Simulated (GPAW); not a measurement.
A run of GPAW 26.7.0 is set up as follows.

Contents of run.py:

```python
from ase import Atoms
from ase.calculators.mixing import SumCalculator
from ase.filters import FrechetCellFilter
from ase.io import write
from ase.optimize import BFGS
from dftd3.ase import DFTD3
from gpaw import GPAW, PW, setup_paths

setup_paths.insert(0, '.')

atoms = Atoms(['Te', 'Sn', 'Sn', 'Sn'],
              cell=[[4.865622, 0.0, 0.0],
                    [0.0, 4.865622, 0.0],
                    [0.0, 0.0, 4.865622]],
              scaled_positions=[[0.0, 0.0, 0.0],
                                [0.0, 0.5, 0.5],
                                [0.5, 0.0, 0.5],
                                [0.5, 0.5, 0.0]],
              pbc=True)

calc = GPAW(mode=PW(600),
            xc='PBEsol',
            kpts={'size': (6, 6, 6), 'gamma': True},
            occupations={'name': 'fermi-dirac', 'width': 0.05},
            nbands=38,
            convergence={'density': 1e-05, 'forces': 0.0001},
            maxiter=150,
            txt='gpaw.txt')
atoms.calc = SumCalculator([calc, DFTD3(method='pbesol', damping='d3zero')])
opt = BFGS(FrechetCellFilter(atoms), trajectory='relax.traj', logfile='-')
done = opt.run(fmax=0.02, steps=60)
calc.write('gs.gpw')
write('result.traj', atoms)
print('Converged:', done)
print('Cell:', atoms.cell.cellpar().round(4))
print('Volume:', round(atoms.get_volume(), 4))
print(atoms.get_scaled_positions().round(5))
```

Potentials or basis: PAW data sets generated in the run's folder for this functional, pw.

Command:

```sh
$ gpaw-setup -f PBEsol Sn Te
$ OMP_NUM_THREADS=1 python run.py
```

**Question.** What does it give for the dispersion energy per atom?

**Answer.** -0.187 eV.

**Question.** Predict the space group after relaxing (to 0.05 Å).

**Answer.** Pm-3m (No. 221).

**Question.** What does it give for the relaxed volume?

**Answer.** 26.60 Å³/atom.

**Question.** Estimate the band gap on the k mesh.

**Answer.** None (metal or under the smearing width).

The path:
```tsv
step	energy change (eV)	largest force (eV/Å)	pressure (GPa)	volume (Å³)
1	0.0000	0.0000	-3.51	115.19
2	-0.0162	0.0000	-3.25	114.41
3	-0.1006	0.0000	0.33	105.67
4	-0.1013	0.0000	-0.03	106.40
```

Caveat: the real-space grid changes only in steps as the cell moves; pairwise dispersion overbinds metals, which lowers pressure and volume. The run has no spin-orbit coupling, so splittings on Te are missing.

The PBEsol+D3 cell relaxation behind this (4 atoms in its input) took 2.5 min (wall time) on one thread of Arm Neoverse V2. The host was shared with other jobs.
